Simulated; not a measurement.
# An interface of Au on TiO2, part 4 of 4

Aim: for TiO2, strain Au to the base's plane, then build the interface, and read its line-up and energy.

DFT PBE, scalar-relativistic, plane waves, PAW. The steps go on from the part before.

## 11. Relaxing the stack

Input file input.yaml:

```yaml
crystal:
  lattice:
    - [5.5433321707, 0.0, 0.0]
    - [-2.6038346796, 7.1383280359, 0.0]
    - [0.0, 0.0, 13.9915027851]
  atoms:
    - { symbol: O, position: [0.3758725954, 0.8439681488, 0.0357359754] }
    - { symbol: O, position: [0.3758725954, 0.3439681488, 0.0357359754] }
    - { symbol: Ti, position: [-0.2661115999, 0.4334721, 0.0879400526] }
    - { symbol: Ti, position: [-0.2661115999, -0.0665279, 0.0879400526] }
    - { symbol: O, position: [-0.1906553046, 0.2023361738, 0.0989427128] }
    - { symbol: O, position: [-0.1906553046, 0.7023361738, 0.0989427128] }
    - { symbol: O, position: [0.0919042047, 0.5229760512, 0.1401441297] }
    - { symbol: O, position: [0.0919042047, 0.0229760512, 0.1401441297] }
    - { symbol: Ti, position: [0.1673605001, 0.291840125, 0.1511467899] }
    - { symbol: Ti, position: [0.1673605001, 0.791840125, 0.1511467899] }
    - { symbol: O, position: [0.5253763048, 0.3813440762, 0.2033508671] }
    - { symbol: O, position: [0.5253763048, 0.8813440762, 0.2033508671] }
    - { symbol: O, position: [0.1097609954, 0.7774402489, 0.2885629249] }
    - { symbol: O, position: [0.1097609954, 0.2774402489, 0.2885629249] }
    - { symbol: Ti, position: [-0.5322231999, 0.3669442, 0.340767002] }
    - { symbol: Ti, position: [-0.5322231999, -0.1330558, 0.340767002] }
    - { symbol: O, position: [-0.4567669046, 0.1358082739, 0.3517696623] }
    - { symbol: O, position: [-0.4567669046, 0.6358082739, 0.3517696623] }
    - { symbol: O, position: [-0.1742073952, 0.4564481512, 0.3929710792] }
    - { symbol: O, position: [-0.1742073952, -0.0435518488, 0.3929710792] }
    - { symbol: Ti, position: [-0.0987510999, 0.225312225, 0.4039737394] }
    - { symbol: Ti, position: [-0.0987510999, 0.725312225, 0.4039737394] }
    - { symbol: O, position: [0.2592647048, 0.3148161762, 0.4561778165] }
    - { symbol: O, position: [0.2592647048, 0.8148161762, 0.4561778165] }
    - { symbol: Au, position: [0.7592647048, 1.3148161762, 0.6041247549] }
    - { symbol: Au, position: [1.2592647048, 1.3148161762, 0.6041247549] }
    - { symbol: Au, position: [0.6741181769, 1.6539318504, 0.6681477503] }
    - { symbol: Au, position: [1.1741181769, 1.6539318504, 0.6681477503] }
    - { symbol: Au, position: [0.588971649, 1.9930475246, 0.7321707458] }
    - { symbol: Au, position: [1.088971649, 1.9930475246, 0.7321707458] }
    - { symbol: Au, position: [0.5038251211, 2.3321631988, 0.7961937412] }
    - { symbol: Au, position: [1.003825121, 2.3321631988, 0.7961937412] }
    - { symbol: Au, position: [0.4186785931, 2.6712788731, 0.8602167366] }
    - { symbol: Au, position: [0.9186785931, 2.6712788731, 0.8602167366] }
    - { symbol: Au, position: [0.3335320652, 3.0103945473, 0.9242397321] }
    - { symbol: Au, position: [0.8335320652, 3.0103945473, 0.9242397321] }
basis:
  ecutwfc: 420
kpoints:
  mp_grid: { grid: [7, 5, 2] }
hamiltonian:
  xc: pbe
scf:
  occupations: { method: gaussian, width: 0.1 }
output:
  forces: true
  stress: true
  eigenvalues: true
  populations: true
  write_density: true
  write_potential: true
  elf: true
  volumetric_format: npy
relax:
  adjacent_minimum: "off"
  f_tol: 0.02
  max_steps: 70
  cell: { fix: [a, b, gamma, alpha, beta], stress_tol: 0.15 }
```

Command:

```sh
$ dft run input.yaml --threads 8 --pin off --max-ram 20480MiB --backend cpu --events-out ev --progress --plain --runs-dir out
```

Log:

```text
Warning: RAYON_NUM_THREADS=8 ignored (pool sized by the plan → 8); use --threads N
Engine: dft, x86_64-unknown-linux-gnu
Pseudopotentials: kind: paw
Pseudopotential: O, paw, valence charge 6, recommended cutoff 420 eV (normal), O.paw
Pseudopotential: Ti, paw, valence charge 12, recommended cutoff 420 eV (normal), Ti.paw
Pseudopotential: Au, paw, valence charge 19, recommended cutoff 420 eV (normal), Au.paw
Functional definition: PBE
  parameter kappa = 0.804
  parameter beta = 0.06672455060314922
  exchange = pbe_x(kappa = kappa, mu = beta*pi^2/3)
  correlation = pbe_c(beta = beta)
Crystal: 36 atoms, lattice volume = 553.645 Å³
Basis set: ecut = 420 eV, 10825 PW (Γ), exchange–correlation on 80×108×192 points (8 copies of the dense FFT grid, shifted against one another)
Bands: 252, of which v1, the nominal top of the filled ones, is band 210 counted from 1 (209 counted from 0)
Symmetry: 1 space group operations
Space group: P1 (ITA 1), of the structure as read, at distance tolerance 8.2e-5 Å
k-points: 36 of 70 (time reversal used)
Non-local potential: O, projectors of the file, l = 0: 2, l = 1: 2, l = 2: 1
Non-local potential: Ti, projectors of the file, l = 0: 3, l = 1: 2, l = 2: 3, l = 3: 1
Non-local potential: Au, projectors of the file, l = 0: 3, l = 1: 2, l = 2: 2, l = 3: 1
PAW form: soft (Blöchl's): semilocal exchange-correlation on the pseudo side does not see the compensation charge
PAW one-centre angular grid: O, 110 points (default); XC on 64 Gauss nodes
PAW one-centre angular grid: Ti, 590 points (default); XC on 64 Gauss nodes
PAW one-centre angular grid: Au, 590 points (default); XC on 64 Gauss nodes
Initial density: superposition of atomic densities (neutral atoms: chi_scale 0, normalization atom), corrected by the library's trained network
Initial wavefunctions: pseudopotential atomic-orbital guess
Functional: x = pbe(κ = 0.804, μ = 0.2195149727645171), c = pbe(β = 0.06672455060314922)
SCF iter   1: F=—  HF=-186892.681679 eV  |F-HF|=—  |Δ(HF+E_count)|=         —  Δρ=5.09e-3  dr2=4.54e-1  ethr=1.77e-3  ⟨swp⟩=5.0  Hψ=30904  notcnv=0  defer=104
preconditioner: auto → LDOS  [metal: Δε(μ)=0.041 eV  Ē_g=7.857 eV  σ=0.100 eV  W_gap=0.23  n_scr=168 (ndim 8)  ℏωp=25.4 eV  f_vac=0.111  D(μ)=2.94/eV (n_scr^D=6)  β→1.0]
SCF iter   2: F=—  HF=-186892.902009 eV  |F-HF|=—  |Δ(HF+E_count)|=   2.20e-1  Δρ=1.52e-2  dr2=3.60e0  ethr=1.08e-4  ⟨swp⟩=2.0  Hψ=17781  notcnv=0  defer=1299
SCF iter   3: F=—  HF=-186892.652209 eV  |F-HF|=—  |Δ(HF+E_count)|=   2.50e-1  Δρ=4.29e-3  dr2=1.73e-1  ethr=1.08e-4  ⟨swp⟩=2.8  Hψ=24253  notcnv=0  defer=234
SCF iter   4: F=—  HF=-186892.651071 eV  |F-HF|=—  |Δ(HF+E_count)|=   1.14e-3  Δρ=3.92e-3  dr2=1.38e-1  ethr=4.11e-5  ⟨swp⟩=2.0  Hψ=12705  notcnv=0  defer=107
SCF iter   5: F=—  HF=-186892.631242 eV  |F-HF|=—  |Δ(HF+E_count)|=   1.98e-2  Δρ=8.65e-4  dr2=1.81e-2  ethr=3.29e-5  ⟨swp⟩=2.0  Hψ=12477  notcnv=0  defer=107
SCF iter   6: F=—  HF=-186892.629394 eV  |F-HF|=—  |Δ(HF+E_count)|=   1.85e-3  Δρ=5.64e-4  dr2=4.47e-3  ethr=4.31e-6  ⟨swp⟩=1.9  Hψ=8976  notcnv=0  defer=107
SCF iter   7: F=—  HF=-186892.628815 eV  |F-HF|=—  |Δ(HF+E_count)|=   5.79e-4  Δρ=2.20e-4  dr2=3.02e-4  ethr=1.06e-6  ⟨swp⟩=1.9  Hψ=11879  notcnv=0  defer=108
SCF iter   8: F=—  HF=-186892.628762 eV  |F-HF|=—  |Δ(HF+E_count)|=   5.26e-5  Δρ=1.08e-4  dr2=8.74e-5  ethr=7.19e-8  ⟨swp⟩=2.0  Hψ=12608  notcnv=0  defer=109
SCF iter   9: F=—  HF=-186892.629559 eV  |F-HF|=—  |Δ(HF+E_count)|=   7.96e-4  Δρ=4.09e-5  dr2=8.41e-6  ethr=2.08e-8  ⟨swp⟩=2.0  Hψ=13348  notcnv=0  defer=132
SCF iter  10: F=—  HF=-186892.629558 eV  |F-HF|=—  |Δ(HF+E_count)|=   1.55e-7  Δρ=1.77e-5  dr2=1.19e-6  ethr=2.00e-9  ⟨swp⟩=2.0  Hψ=12109  notcnv=0  defer=132
SCF iter  11: F=—  HF=-186892.629559 eV  |F-HF|=—  |Δ(HF+E_count)|=   1.66e-7  Δρ=9.96e-6  dr2=4.00e-7  ethr=2.83e-10  ⟨swp⟩=2.0  Hψ=12389  notcnv=0  defer=132
SCF iter  12: F=-186892.629559 eV  HF=-186892.629559 eV  |F-HF|=1.83e-8  |Δ(HF+E_count)|=   3.11e-8  Δρ=4.44e-6  dr2=7.28e-8  ethr=2.38e-11  ⟨swp⟩=12.9  Hψ=64196  notcnv=0
SCF 1 converged in 12 iterations: F = -186892.629559 eV  dr2 = 7.28e-8
relax step   1: F+E_penalty+E_count = -186892.62955862 eV  Δ(F+E_penalty+E_count) = +0.000e0 eV  max|allowed force component| = 3.327e0 eV/Å  Δτ_max = 0.0000 Å  P = -1.423 GPa  Ω = 553.645 Å³  fix = [a, b, alpha, beta, gamma]  reactions: a -3.818, b -1.600 GPa; alpha +0.537, beta -1.071, gamma +2.215 GPa/rad  (12 SCF iters, dr2 threshold 1.00e-7 eV, accepted)
[... from here on, the SCF cycles and remarks between the steps are left out ...]
relax step   2: F+E_penalty+E_count = -186894.55540330 eV  Δ(F+E_penalty+E_count) = -1.926e0 eV  max|allowed force component| = 1.860e0 eV/Å  Δτ_max = 0.1954 Å  P = -1.412 GPa  Ω = 554.525 Å³  energy of the carried Pulay correction = -1.991e-3 eV  fix = [a, b, alpha, beta, gamma]  reactions: a -2.138, b -2.370 GPa; alpha +0.425, beta -0.357, gamma +1.544 GPa/rad  (9 SCF iters, dr2 threshold 3.60e-6 eV, accepted)
relax step   3: F+E_penalty+E_count = -186895.65318550 eV  Δ(F+E_penalty+E_count) = -1.098e0 eV  max|allowed force component| = 1.223e0 eV/Å  Δτ_max = 0.1948 Å  P = +0.143 GPa  Ω = 560.232 Å³  energy of the carried Pulay correction = -1.482e-2 eV  fix = [a, b, alpha, beta, gamma]  reactions: a +1.475, b -3.668 GPa; alpha +0.334, beta +0.141, gamma +0.154 GPa/rad  (10 SCF iters, dr2 threshold 3.60e-6 eV, accepted)
relax step   4: F+E_penalty+E_count = -186896.07213194 eV  Δ(F+E_penalty+E_count) = -4.189e-1 eV  max|allowed force component| = 7.065e-1 eV/Å  Δτ_max = 0.2000 Å  P = -0.664 GPa  Ω = 571.763 Å³  energy of the carried Pulay correction = -4.036e-2 eV  fix = [a, b, alpha, beta, gamma]  reactions: a +0.202, b -2.926 GPa; alpha +0.100, beta +0.227, gamma +0.515 GPa/rad  (9 SCF iters, dr2 threshold 3.60e-6 eV, accepted)
relax step   5: F+E_penalty+E_count = -186896.20748421 eV  Δ(F+E_penalty+E_count) = -1.354e-1 eV  max|allowed force component| = 3.176e-1 eV/Å  Δτ_max = 0.1299 Å  P = -0.559 GPa  Ω = 578.598 Å³  energy of the carried Pulay correction = -5.525e-2 eV  fix = [a, b, alpha, beta, gamma]  reactions: a -0.124, b -2.426 GPa; alpha +0.151, beta +0.457, gamma +0.551 GPa/rad  (9 SCF iters, dr2 threshold 3.60e-6 eV, accepted)
relax step   6: F+E_penalty+E_count = -186896.28438522 eV  Δ(F+E_penalty+E_count) = -7.690e-2 eV  max|allowed force component| = 1.341e-1 eV/Å  Δτ_max = 0.1651 Å  P = -0.944 GPa  Ω = 586.509 Å³  energy of the carried Pulay correction = -7.226e-2 eV  fix = [a, b, alpha, beta, gamma]  reactions: a -0.584, b -2.123 GPa; alpha +0.087, beta +0.163, gamma +0.453 GPa/rad  (9 SCF iters, dr2 threshold 3.60e-6 eV, accepted)
relax step   7: F+E_penalty+E_count = -186896.31386451 eV  Δ(F+E_penalty+E_count) = -2.948e-2 eV  max|allowed force component| = 1.088e-1 eV/Å  Δτ_max = 0.1064 Å  P = -0.686 GPa  Ω = 587.805 Å³  energy of the carried Pulay correction = -7.503e-2 eV  fix = [a, b, alpha, beta, gamma]  reactions: a -0.385, b -1.693 GPa; alpha +0.063, beta +0.172, gamma +0.172 GPa/rad  (9 SCF iters, dr2 threshold 1.12e-6 eV, accepted)
relax step   8: F+E_penalty+E_count = -186896.33810903 eV  Δ(F+E_penalty+E_count) = -2.424e-2 eV  max|allowed force component| = 9.363e-2 eV/Å  Δτ_max = 0.1958 Å  P = -0.783 GPa  Ω = 590.640 Å³  energy of the carried Pulay correction = -8.105e-2 eV  fix = [a, b, alpha, beta, gamma]  reactions: a -0.461, b -1.858 GPa; alpha +0.067, beta +0.126, gamma +0.121 GPa/rad  (10 SCF iters, dr2 threshold 7.40e-7 eV, accepted)
relax step   9: F+E_penalty+E_count = -186896.34965851 eV  Δ(F+E_penalty+E_count) = -1.155e-2 eV  max|allowed force component| = 1.364e-1 eV/Å  Δτ_max = 0.1953 Å  P = -0.512 GPa  Ω = 593.103 Å³  energy of the carried Pulay correction = -8.626e-2 eV  fix = [a, b, alpha, beta, gamma]  reactions: a -0.149, b -1.431 GPa; alpha -0.079, beta +0.007, gamma -0.134 GPa/rad  (11 SCF iters, dr2 threshold 5.48e-7 eV, accepted)
relax step  10: F+E_penalty+E_count = -186896.35914735 eV  Δ(F+E_penalty+E_count) = -9.489e-3 eV  max|allowed force component| = 7.929e-2 eV/Å  Δτ_max = 0.0466 Å  P = -0.361 GPa  Ω = 592.880 Å³  energy of the carried Pulay correction = -8.579e-2 eV  fix = [a, b, alpha, beta, gamma]  reactions: a -0.114, b -1.118 GPa; alpha +0.006, beta +0.032, gamma -0.149 GPa/rad  (8 SCF iters, dr2 threshold 1.16e-6 eV, accepted)
relax step  11: F+E_penalty+E_count = -186896.36135584 eV  Δ(F+E_penalty+E_count) = -2.208e-3 eV  max|allowed force component| = 3.095e-2 eV/Å  Δτ_max = 0.0401 Å  P = -0.518 GPa  Ω = 593.921 Å³  energy of the carried Pulay correction = -8.799e-2 eV  fix = [a, b, alpha, beta, gamma]  reactions: a -0.314, b -1.195 GPa; alpha +0.018, beta +0.068, gamma -0.106 GPa/rad  (9 SCF iters, dr2 threshold 3.93e-7 eV, accepted)
relax step  12: F+E_penalty+E_count = -186896.36218788 eV  Δ(F+E_penalty+E_count) = -8.320e-4 eV  max|allowed force component| = 3.137e-2 eV/Å  Δτ_max = 0.0296 Å  P = -0.482 GPa  Ω = 593.733 Å³  energy of the carried Pulay correction = -8.759e-2 eV  fix = [a, b, alpha, beta, gamma]  reactions: a -0.284, b -1.165 GPa; alpha -0.082, beta +0.053, gamma -0.118 GPa/rad  (10 SCF iters, dr2 threshold 5.99e-8 eV, accepted)
relax step  13: F+E_penalty+E_count = -186896.36315810 eV  Δ(F+E_penalty+E_count) = -9.702e-4 eV  max|allowed force component| = 1.560e-2 eV/Å  Δτ_max = 0.0254 Å  P = -0.480 GPa  Ω = 593.783 Å³  energy of the carried Pulay correction = -8.770e-2 eV  fix = [a, b, alpha, beta, gamma]  reactions: a -0.283, b -1.169 GPa; alpha -0.030, beta +0.046, gamma -0.112 GPa/rad  (9 SCF iters, dr2 threshold 6.15e-8 eV, accepted)
relax step  14: F+E_penalty+E_count = -186896.36394410 eV  Δ(F+E_penalty+E_count) = -7.860e-4 eV  max|allowed force component| = 1.735e-2 eV/Å  Δτ_max = 0.0340 Å  P = -0.474 GPa  Ω = 593.815 Å³  energy of the carried Pulay correction = -8.777e-2 eV  fix = [a, b, alpha, beta, gamma]  reactions: a -0.280, b -1.143 GPa; alpha -0.007, beta +0.035, gamma -0.116 GPa/rad  (11 SCF iters, accepted)
relax step  15: F+E_penalty+E_count = -186896.36551089 eV  Δ(F+E_penalty+E_count) = -1.567e-3 eV  max|allowed force component| = 2.760e-2 eV/Å  Δτ_max = 0.0972 Å  P = -0.474 GPa  Ω = 593.818 Å³  energy of the carried Pulay correction = -8.777e-2 eV  fix = [a, b, alpha, beta, gamma]  reactions: a -0.286, b -1.132 GPa; alpha +0.021, beta +0.045, gamma -0.114 GPa/rad  (13 SCF iters, accepted)
relax step  16: F+E_penalty+E_count = -186896.36708471 eV  Δ(F+E_penalty+E_count) = -1.574e-3 eV  max|allowed force component| = 2.491e-2 eV/Å  Δτ_max = 0.0963 Å  P = -0.479 GPa  Ω = 593.609 Å³  energy of the carried Pulay correction = -8.733e-2 eV  fix = [a, b, alpha, beta, gamma]  reactions: a -0.285, b -1.137 GPa; alpha +0.012, beta +0.039, gamma -0.108 GPa/rad  (11 SCF iters, dr2 threshold 4.76e-8 eV, accepted)
relax step  17: F+E_penalty+E_count = -186896.36753989 eV  Δ(F+E_penalty+E_count) = -4.552e-4 eV  max|allowed force component| = 1.361e-2 eV/Å  Δτ_max = 0.0412 Å  P = -0.466 GPa  Ω = 593.641 Å³  energy of the carried Pulay correction = -8.740e-2 eV  fix = [a, b, alpha, beta, gamma]  reactions: a -0.276, b -1.135 GPa; alpha -0.008, beta +0.056, gamma -0.113 GPa/rad  (10 SCF iters, dr2 threshold 3.88e-8 eV, accepted)
relax step  18: F+E_penalty+E_count = -186896.54903543 eV  Δ(F+E_penalty+E_count) = -1.815e-1 eV  max|allowed force component| = 2.126e-2 eV/Å  Δτ_max = 0.0000 Å  P = +0.003 GPa  Ω = 593.641 Å³  fix = [a, b, alpha, beta, gamma]  reactions: a -0.036, b -0.907 GPa; alpha -0.006, beta +0.062, gamma -0.201 GPa/rad  stress off target by 9.51e-1 GPa on what of the cell is left free  SCF on the basis re-selected at this cell (its energy is not comparable with the rows above)  (10 SCF iters)
relax step  19: F+E_penalty+E_count = -186896.56549602 eV  Δ(F+E_penalty+E_count) = -1.646e-2 eV  max|allowed force component| = 8.063e-2 eV/Å  Δτ_max = 0.0905 Å  P = -0.431 GPa  Ω = 611.695 Å³  energy of the carried Pulay correction = -4.292e-2 eV  fix = [a, b, alpha, beta, gamma]  reactions: a -0.377, b -1.183 GPa; alpha -0.005, beta +0.046, gamma -0.050 GPa/rad  (9 SCF iters, dr2 threshold 2.26e-6 eV, accepted)
relax step  20: F+E_penalty+E_count = -186896.55485143 eV  Δ(F+E_penalty+E_count) = +1.064e-2 eV  max|allowed force component| = 5.978e-2 eV/Å  Δτ_max = 0.0607 Å  P = -0.598 GPa  Ω = 617.781 Å³  energy of the carried Pulay correction = -5.989e-2 eV  fix = [a, b, alpha, beta, gamma]  reactions: a -0.368, b -1.366 GPa; alpha -0.040, beta +0.082, gamma -0.065 GPa/rad  (10 SCF iters, dr2 threshold 4.06e-7 eV, accepted)
relax step  21: F+E_penalty+E_count = -186896.55243054 eV  Δ(F+E_penalty+E_count) = +2.421e-3 eV  max|allowed force component| = 2.588e-2 eV/Å  Δτ_max = 0.0259 Å  P = -0.498 GPa  Ω = 619.008 Å³  energy of the carried Pulay correction = -6.348e-2 eV  fix = [a, b, alpha, beta, gamma]  reactions: a -0.309, b -1.232 GPa; alpha -0.046, beta +0.049, gamma -0.095 GPa/rad  (9 SCF iters, dr2 threshold 2.23e-7 eV, accepted)
relax step  22: F+E_penalty+E_count = -186896.55359780 eV  Δ(F+E_penalty+E_count) = -1.167e-3 eV  max|allowed force component| = 1.485e-2 eV/Å  Δτ_max = 0.0102 Å  P = -0.534 GPa  Ω = 618.748 Å³  energy of the carried Pulay correction = -6.271e-2 eV  fix = [a, b, alpha, beta, gamma]  reactions: a -0.348, b -1.267 GPa; alpha -0.043, beta +0.042, gamma -0.077 GPa/rad  (9 SCF iters, dr2 threshold 4.18e-8 eV, accepted)
relax step  23: F+E_penalty+E_count = -186896.63238134 eV  Δ(F+E_penalty+E_count) = -7.878e-2 eV  max|allowed force component| = 1.433e-2 eV/Å  Δτ_max = 0.0000 Å  P = -0.478 GPa  Ω = 618.748 Å³  fix = [a, b, alpha, beta, gamma]  reactions: a -0.386, b -1.310 GPa; alpha -0.042, beta +0.045, gamma -0.063 GPa/rad  stress off target by 2.61e-1 GPa on what of the cell is left free  SCF on the basis re-selected at this cell (its energy is not comparable with the rows above)  (9 SCF iters)
basis re-selected at this cell: Δ(F+E_penalty+E_count) = -7.878e-2 eV, ΔP = +0.056 GPa vs the last step (what re-selecting the basis moved, of the pressure what is left beyond the Pulay correction that the steps carried, after the strain that the cell walked since its last selection, with what the two solves' SCF thresholds leave and, on support functions, any second-order correction that the steps lacked; it is no measure of the basis error at this ecutwfc). This SCF's stress stands 2.61e-1 GPa from its target on what of the cell is left free (relax.cell.stress_tol is 1.50e-1 GPa) and its largest allowed force component is 1.43e-2 eV/Å (relax.f_tol is 2.00e-2 eV/Å): not within both, so this SCF does not close the relaxation
Crystal: 36 atoms, lattice volume = 625.891 Å³
Basis set: ecut = 420 eV, 12243 PW (Γ), exchange–correlation on 80×108×216 points (8 copies of the dense FFT grid, shifted against one another)
iter 1 solved again at ethr=1.19e-5 eV; its pass at ethr=3.10e-3 eV (dr2=4.99e-2 eV) is discarded
SCF iter   1: F=—  HF=-186896.629514 eV  |F-HF|=—  |Δ(HF+E_count)|=         —  Δρ=3.18e-3  dr2=5.16e-2  ethr=1.19e-5  ⟨swp⟩=2.0  Hψ=47427  notcnv=0
preconditioner: auto → LDOS  [insulator: Δε(μ)=0.159 eV  Ē_g=7.857 eV  σ=0.100 eV  W_gap=0.62  n_scr=174 (ndim 8)  ℏωp=23.9 eV  f_vac=0.192  D(μ)=3.59/eV (n_scr^D=10)  ε∞_Penn≈10.3  β→1.0]
SCF iter   2: F=—  HF=-186896.734290 eV  |F-HF|=—  |Δ(HF+E_count)|=   1.05e-1  Δρ=8.01e-3  dr2=7.29e-1  ethr=1.19e-5  ⟨swp⟩=3.7  Hψ=22135  notcnv=0  defer=7  recentre
SCF iter   3: F=—  HF=-186896.627333 eV  |F-HF|=—  |Δ(HF+E_count)|=   1.07e-1  Δρ=2.29e-3  dr2=3.69e-2  ethr=1.19e-5  ⟨swp⟩=2.8  Hψ=17662  notcnv=0  defer=894
SCF iter   4: F=—  HF=-186896.623614 eV  |F-HF|=—  |Δ(HF+E_count)|=   3.72e-3  Δρ=5.08e-4  dr2=1.52e-3  ethr=8.80e-6  ⟨swp⟩=2.0  Hψ=11741  notcnv=0  defer=972
SCF iter   5: F=—  HF=-186896.623609 eV  |F-HF|=—  |Δ(HF+E_count)|=   5.16e-6  Δρ=2.82e-4  dr2=5.48e-4  ethr=3.63e-7  ⟨swp⟩=2.1  Hψ=12730  notcnv=0  defer=972
SCF iter   6: F=—  HF=-186896.623579 eV  |F-HF|=—  |Δ(HF+E_count)|=   2.99e-5  Δρ=9.68e-5  dr2=4.21e-5  ethr=1.30e-7  ⟨swp⟩=2.0  Hψ=11085  notcnv=0  defer=972
SCF iter   7: F=—  HF=-186896.624493 eV  |F-HF|=—  |Δ(HF+E_count)|=   9.13e-4  Δρ=4.43e-5  dr2=7.99e-6  ethr=1.00e-8  ⟨swp⟩=2.1  Hψ=14029  notcnv=0  defer=635
SCF iter   8: F=—  HF=-186896.624495 eV  |F-HF|=—  |Δ(HF+E_count)|=   1.62e-6  Δρ=1.62e-5  dr2=9.75e-7  ethr=1.90e-9  ⟨swp⟩=2.0  Hψ=12307  notcnv=0  defer=635
SCF iter   9: F=—  HF=-186896.624495 eV  |F-HF|=—  |Δ(HF+E_count)|=   5.33e-7  Δρ=6.56e-6  dr2=2.08e-7  ethr=2.32e-10  ⟨swp⟩=2.0  Hψ=12460  notcnv=0  defer=635
```

Run time: 41 min. Hardware: 8 threads of Intel Xeon 6975P-C (Granite Rapids), shared host.

It was stopped at the time limit.

## 12. Results

The summary covers parts 1 to 4.

```
                                     quantity           value
     strain of the film in the plane (xx, yy)  -5.7 %, -0.9 %
                    strain energy of the film     22 meV/atom
excess energy, both interfaces (shift (0, 0))       2.05 J/m²
```

In words: Against the base's bulk and the strained film's bulk the cell costs 2.05 J/m² for its two interfaces. Spin-orbit coupling is left out, which matters for the bands of Au. Spin polarisation is off in the runs that give these values; a magnetic solution could lie lower.
